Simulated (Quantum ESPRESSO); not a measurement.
# CoIr (P1) in Quantum ESPRESSO: single point with PBEsol

Aim: the single point of CoIr with PBEsol.

All numbers are computed with Quantum ESPRESSO 7.5; they aren't measurements. Logs are shortened: lines on timing, memory, paths and dates and some standing lists are left out, and cuts for length are marked.

## Step 1: The cell of the first run

The typed cell holds 2 atoms: a = 4.437 Å, b = 4.437 Å, c = 4.437 Å, α = 34.73°, β = 34.73°, γ = 34.73°.

The cell comes from a database or a generator and needn't be the stable form of this composition.

## Step 2: Single point, PBEsol, collinear spin, ferromagnetic start (atoms moved at random, drawn with an rms of 0.05 Å)

Input file pw.in:

```
&CONTROL
  calculation = 'scf'
  prefix = 'pwscf'
  outdir = './tmp'
  pseudo_dir = './pseudo'
  tprnfor = .true.
  tstress = .true.
  disk_io = 'nowf'
/
&SYSTEM
  ibrav = 0
  nat = 2
  ntyp = 2
  ecutwfc = 56
  ecutrho = 448
  nbnd = 27
  occupations = 'smearing'
  smearing = 'fd'
  degauss = 0.00367493
  nspin = 2
  starting_magnetization(1) = 0.04
  starting_magnetization(2) = 0.1176
/
&ELECTRONS
  conv_thr = 4d-10
  electron_maxstep = 120
  mixing_beta = 0.3
/
ATOMIC_SPECIES
Ir   192.2170 ir_pbesol_v1.2.uspp.F.UPF
Co    58.9332 co_pbesol_v1.2.uspp.F.UPF
CELL_PARAMETERS angstrom
   1.3242119532    0.7645341276    4.1647751762
  -1.3242119532    0.7645341276    4.1647751762
   0.0000000000   -1.5290682553    4.1647751762
ATOMIC_POSITIONS crystal
Ir     0.5191090000    0.4877450000    0.4947930000
Co     0.0106560000   -0.0377510000    0.0064970000
K_POINTS automatic
12 12 12 0 0 0
```

Potentials or basis: GBRV 1.5 PBEsol.

On the command line:

```console
> OMP_NUM_THREADS=1 mpirun -n 2 pw.x -nk 2 -in pw.in > pw.out
```

pw.out:

```text
This program is part of the open-source Quantum ESPRESSO suite
     for quantum simulation of materials; please cite
[... 10 lines left out ...]
     --------------------
     sticks:   dense  smooth     PW     G-vecs:    dense   smooth      PW
     Sum        1421     701    241                27197     9589    1955

     Using Slab Decomposition

     bravais-lattice index     =            0
     lattice parameter (alat)  =       8.3840  a.u.
     unit-cell volume          =     170.7237 (a.u.)^3
     number of atoms/cell      =            2
     number of atomic types    =            2
     number of electrons       =        32.00
     number of Kohn-Sham states=           27
     kinetic-energy cutoff     =      56.0000  Ry
     charge density cutoff     =     448.0000  Ry
     scf convergence threshold =      4.0E-10
     mixing beta               =       0.3000
     number of iterations used =            8  plain     mixing
     Exchange-correlation= SLA  PW   PSX  PSC
                           (   1   4  10   8   0   0   0)

     celldm(1)=   8.383955  celldm(2)=   0.000000  celldm(3)=   0.000000
     celldm(4)=   0.000000  celldm(5)=   0.000000  celldm(6)=   0.000000

     crystal axes: (cart. coord. in units of alat)
               a(1) = (   0.298475   0.172324   0.938732 )
               a(2) = (  -0.298475   0.172324   0.938732 )
               a(3) = (   0.000000  -0.344649   0.938732 )

     reciprocal axes: (cart. coord. in units 2 pi/alat)
               b(1) = (  1.675184  0.967168  0.355089 )
               b(2) = ( -1.675184  0.967168  0.355089 )
               b(3) = (  0.000000 -1.934336  0.355089 )

     PseudoPot. # 1 for Ir read from file:
     ir_pbesol_v1.2.uspp.F.UPF
     Pseudo is Ultrasoft + core correction, Zval = 15.0
     Generated by new atomic code, or converted to UPF format
     Using radial grid of  983 points,  7 beta functions with:
                l(1) =   0
                l(2) =   0
                l(3) =   1
                l(4) =   1
                l(5) =   1
                l(6) =   2
                l(7) =   2
     Q(r) pseudized with  8 coefficients,  rinner =    1.400   1.400   1.400
                                                       1.400   1.400

     PseudoPot. # 2 for Co read from file:
     co_pbesol_v1.2.uspp.F.UPF
     Pseudo is Ultrasoft + core correction, Zval = 17.0
     Generated by new atomic code, or converted to UPF format
     Using radial grid of  863 points,  6 beta functions with:
                l(1) =   0
                l(2) =   0
                l(3) =   1
                l(4) =   1
                l(5) =   2
                l(6) =   2
     Q(r) pseudized with  8 coefficients,  rinner =    1.200   1.200   1.200
                                                       1.200   1.200

     atomic species   valence    mass     pseudopotential
     Ir               15.00   192.21700     Ir( 1.00)
     Co               17.00    58.93320     Co( 1.00)

     Starting magnetic structure
     atomic species   magnetization
     Ir              0.040
     Co              0.118

     No symmetry found

   Cartesian axes

     site n.     atom                  positions (alat units)
         1        Ir     tau(   1) = (   0.0093614   0.0029757   1.4096436  )
         2        Co     tau(   2) = (   0.0144483  -0.0069083  -0.0193360  )

     number of k points=   868  Fermi-Dirac smearing, width (Ry)=  0.0037

     Number of k-points >= 100: set verbosity='high' to print them.

     Dense  grid:    27197 G-vectors     FFT dimensions: (  60,  60,  60)

     Smooth grid:     9589 G-vectors     FFT dimensions: (  40,  40,  40)

     Check: negative core charge=   -0.000015
     Generating pointlists ...
     new r_m :   0.2309 (alat units)  1.9356 (a.u.) for type    1
     new r_m :   0.2309 (alat units)  1.9356 (a.u.) for type    2

     Initial potential from superposition of free atoms

     starting charge      30.5000, renormalised to      32.0000

     negative rho (up, down):  1.964E-01 1.813E-01
     Starting wfcs are   25 randomized atomic wfcs +    2 random wfcs

     Self-consistent Calculation

     iteration #  1     ecut=    56.00 Ry     beta= 0.30
     Davidson diagonalization with overlap
     ethr =  1.00E-02,  avg # of iterations =  5.2

     negative rho (up, down):  1.805E-01 1.682E-01

     total energy              =    -478.32091773 Ry
     estimated scf accuracy    <       6.95002674 Ry

     total magnetization       =     1.35 Bohr mag/cell
     absolute magnetization    =     1.42 Bohr mag/cell

     iteration #  2     ecut=    56.00 Ry     beta= 0.30
     Davidson diagonalization with overlap
     ethr =  1.00E-02,  avg # of iterations =  2.0

     negative rho (up, down):  1.716E-01 1.604E-01

     total energy              =    -478.85633002 Ry
     estimated scf accuracy    <      11.67468059 Ry

     total magnetization       =     0.25 Bohr mag/cell
     absolute magnetization    =     0.32 Bohr mag/cell

     iteration #  3     ecut=    56.00 Ry     beta= 0.30
     Davidson diagonalization with overlap
     ethr =  1.00E-02,  avg # of iterations =  1.3

     negative rho (up, down):  1.667E-01 1.564E-01

     total energy              =    -479.82573672 Ry
     estimated scf accuracy    <       0.90786567 Ry

     total magnetization       =     2.02 Bohr mag/cell
     absolute magnetization    =     2.10 Bohr mag/cell

     iteration #  4     ecut=    56.00 Ry     beta= 0.30
     Davidson diagonalization with overlap
     ethr =  2.84E-03,  avg # of iterations =  2.1

     negative rho (up, down):  1.616E-01 1.519E-01

     total energy              =    -479.87857827 Ry
     estimated scf accuracy    <       0.23238016 Ry

     total magnetization       =     1.40 Bohr mag/cell
     absolute magnetization    =     1.50 Bohr mag/cell

     iteration #  5     ecut=    56.00 Ry     beta= 0.30
     Davidson diagonalization with overlap
     ethr =  7.26E-04,  avg # of iterations =  2.9

     negative rho (up, down):  1.613E-01 1.518E-01

     total energy              =    -479.90506089 Ry
     estimated scf accuracy    <       0.44385838 Ry

     total magnetization       =     2.06 Bohr mag/cell
     absolute magnetization    =     2.15 Bohr mag/cell

     iteration #  6     ecut=    56.00 Ry     beta= 0.30
     Davidson diagonalization with overlap
     ethr =  7.26E-04,  avg # of iterations =  1.3

     negative rho (up, down):  1.604E-01 1.510E-01

     total energy              =    -479.92527623 Ry
     estimated scf accuracy    <       0.00376793 Ry

     total magnetization       =     1.71 Bohr mag/cell
     absolute magnetization    =     1.83 Bohr mag/cell

     iteration #  7     ecut=    56.00 Ry     beta= 0.30
     Davidson diagonalization with overlap
     ethr =  1.18E-05,  avg # of iterations =  2.2

     negative rho (up, down):  1.603E-01 1.508E-01

     total energy              =    -479.92554816 Ry
     estimated scf accuracy    <       0.00082125 Ry

     total magnetization       =     1.68 Bohr mag/cell
     absolute magnetization    =     1.80 Bohr mag/cell

     iteration #  8     ecut=    56.00 Ry     beta= 0.30
     Davidson diagonalization with overlap
     ethr =  2.57E-06,  avg # of iterations =  1.3

     negative rho (up, down):  1.602E-01 1.508E-01

     total energy              =    -479.92584743 Ry
     estimated scf accuracy    <       0.00177529 Ry

     total magnetization       =     1.72 Bohr mag/cell
     absolute magnetization    =     1.85 Bohr mag/cell

     iteration #  9     ecut=    56.00 Ry     beta= 0.30
     Davidson diagonalization with overlap
     ethr =  2.57E-06,  avg # of iterations =  1.0

     negative rho (up, down):  1.602E-01 1.508E-01

     total energy              =    -479.92572665 Ry
     estimated scf accuracy    <       0.00236663 Ry

     total magnetization       =     1.73 Bohr mag/cell
     absolute magnetization    =     1.86 Bohr mag/cell

     iteration # 10     ecut=    56.00 Ry     beta= 0.30
     Davidson diagonalization with overlap
     ethr =  2.57E-06,  avg # of iterations =  1.0

     negative rho (up, down):  1.603E-01 1.509E-01

     total energy              =    -479.92573120 Ry
     estimated scf accuracy    <       0.00049867 Ry

     total magnetization       =     1.73 Bohr mag/cell
     absolute magnetization    =     1.87 Bohr mag/cell

     iteration # 11     ecut=    56.00 Ry     beta= 0.30
     Davidson diagonalization with overlap
     ethr =  1.56E-06,  avg # of iterations =  1.0

     negative rho (up, down):  1.604E-01 1.508E-01

     total energy              =    -479.92575614 Ry
     estimated scf accuracy    <       0.00000626 Ry

     total magnetization       =     1.73 Bohr mag/cell
     absolute magnetization    =     1.87 Bohr mag/cell

     iteration # 12     ecut=    56.00 Ry     beta= 0.30
     Davidson diagonalization with overlap
     ethr =  1.96E-08,  avg # of iterations =  1.3

     negative rho (up, down):  1.604E-01 1.508E-01

     total energy              =    -479.92575477 Ry
     estimated scf accuracy    <       0.00002642 Ry

     total magnetization       =     1.74 Bohr mag/cell
     absolute magnetization    =     1.88 Bohr mag/cell

     iteration # 13     ecut=    56.00 Ry     beta= 0.30
     Davidson diagonalization with overlap
     ethr =  1.96E-08,  avg # of iterations =  1.2

     negative rho (up, down):  1.605E-01 1.507E-01

     total energy              =    -479.92575706 Ry
     estimated scf accuracy    <       0.00000321 Ry

     total magnetization       =     1.74 Bohr mag/cell
     absolute magnetization    =     1.88 Bohr mag/cell

     iteration # 14     ecut=    56.00 Ry     beta= 0.30
     Davidson diagonalization with overlap
     ethr =  1.00E-08,  avg # of iterations =  1.0

     negative rho (up, down):  1.605E-01 1.507E-01

     total energy              =    -479.92575746 Ry
     estimated scf accuracy    <       0.00000029 Ry

     total magnetization       =     1.74 Bohr mag/cell
     absolute magnetization    =     1.88 Bohr mag/cell

     iteration # 15     ecut=    56.00 Ry     beta= 0.30
     Davidson diagonalization with overlap
     ethr =  9.02E-10,  avg # of iterations =  1.0

     negative rho (up, down):  1.605E-01 1.507E-01

     total energy              =    -479.92575751 Ry
     estimated scf accuracy    <          8.5E-09 Ry

     total magnetization       =     1.74 Bohr mag/cell
     absolute magnetization    =     1.88 Bohr mag/cell

     iteration # 16     ecut=    56.00 Ry     beta= 0.30
     Davidson diagonalization with overlap
     ethr =  2.66E-11,  avg # of iterations =  2.0

     negative rho (up, down):  1.605E-01 1.507E-01

     total energy              =    -479.92575751 Ry
     estimated scf accuracy    <          1.1E-09 Ry

     total magnetization       =     1.74 Bohr mag/cell
     absolute magnetization    =     1.88 Bohr mag/cell

     iteration # 17     ecut=    56.00 Ry     beta= 0.30
     Davidson diagonalization with overlap
     ethr =  3.46E-12,  avg # of iterations =  1.0

     negative rho (up, down):  1.605E-01 1.507E-01

     total energy              =    -479.92575751 Ry
     estimated scf accuracy    <          6.3E-10 Ry

     total magnetization       =     1.74 Bohr mag/cell
     absolute magnetization    =     1.88 Bohr mag/cell

     iteration # 18     ecut=    56.00 Ry     beta= 0.30
     Davidson diagonalization with overlap
     ethr =  1.96E-12,  avg # of iterations =  1.4

     negative rho (up, down):  1.605E-01 1.507E-01

     Magnetic moment per site  (integrated on atomic sphere of radius R)
     atom   1 (R=0.231)  charge= 11.9974  magn=  0.2109
     atom   2 (R=0.231)  charge= 15.5602  magn=  1.5768

     End of self-consistent calculation

     Number of k-points >= 100: set verbosity='high' to print the bands.

     the Fermi energy is    21.5295 ev

!    total energy              =    -479.92575752 Ry
     estimated scf accuracy    <          8.9E-11 Ry
     smearing contrib. (-TS)   =      -0.00169336 Ry
     internal energy E=F+TS    =    -479.92406416 Ry

     The total energy is F=E-TS. E is the sum of the following terms:
     one-electron contribution =    -173.72617999 Ry
     hartree contribution      =     112.15896510 Ry
     xc contribution           =     -82.54763721 Ry
     ewald contribution        =    -335.80921206 Ry

     total magnetization       =     1.74 Bohr mag/cell
     absolute magnetization    =     1.88 Bohr mag/cell

     convergence has been achieved in  18 iterations

     negative rho (up, down):  1.605E-01 1.507E-01

     Forces acting on atoms (cartesian axes, Ry/au):

     atom    1 type  1   force =     0.00292883   -0.00598349   -0.03882033
     atom    2 type  2   force =    -0.00292883    0.00598349    0.03882033

     Total force =     0.055703     Total SCF correction =     0.000018

     Computing stress (Cartesian axis) and pressure

     negative rho (up, down):  1.605E-01 1.507E-01
          total   stress  (Ry/bohr**3)                   (kbar)     P=      -29.39
  -0.00028177   0.00001104  -0.00001584          -41.45        1.62       -2.33
   0.00001104  -0.00022756   0.00004917            1.62      -33.48        7.23
  -0.00001584   0.00004917  -0.00008994           -2.33        7.23      -13.23

=------------------------------------------------------------------------------=
   JOB DONE.
=------------------------------------------------------------------------------=
```

It took 23 min on 2 MPI ranks of Arm Neoverse V1, shared host; peak memory 1.1 GiB.

What came out:

```
Free energy                                           : -6529.7226 eV
Pressure                                              : -2.9 GPa
Largest force                                         : 1.013 eV/Å
Band gap on the k mesh                                : none (metal or under the smearing width)
Net moment                                            : 1.74 μB per cell
Absolute moment                                       : 1.88 μB per cell
Site moments                                          : Ir +0.21; Co +1.58 μB
Valence electrons inside the program's atomic spheres : Ir 12.00; Co 15.56
```

Forces in eV/Å, atoms in the order of the input:
```
Ir   0.075 -0.154 -0.998
Co  -0.075  0.154  0.998
```

Stress tensor (GPa, compression positive):
```
-4.14  0.16 -0.23
 0.16 -3.35  0.72
-0.23  0.72 -1.32
```

The run has no spin-orbit coupling, so splittings on Ir are missing.
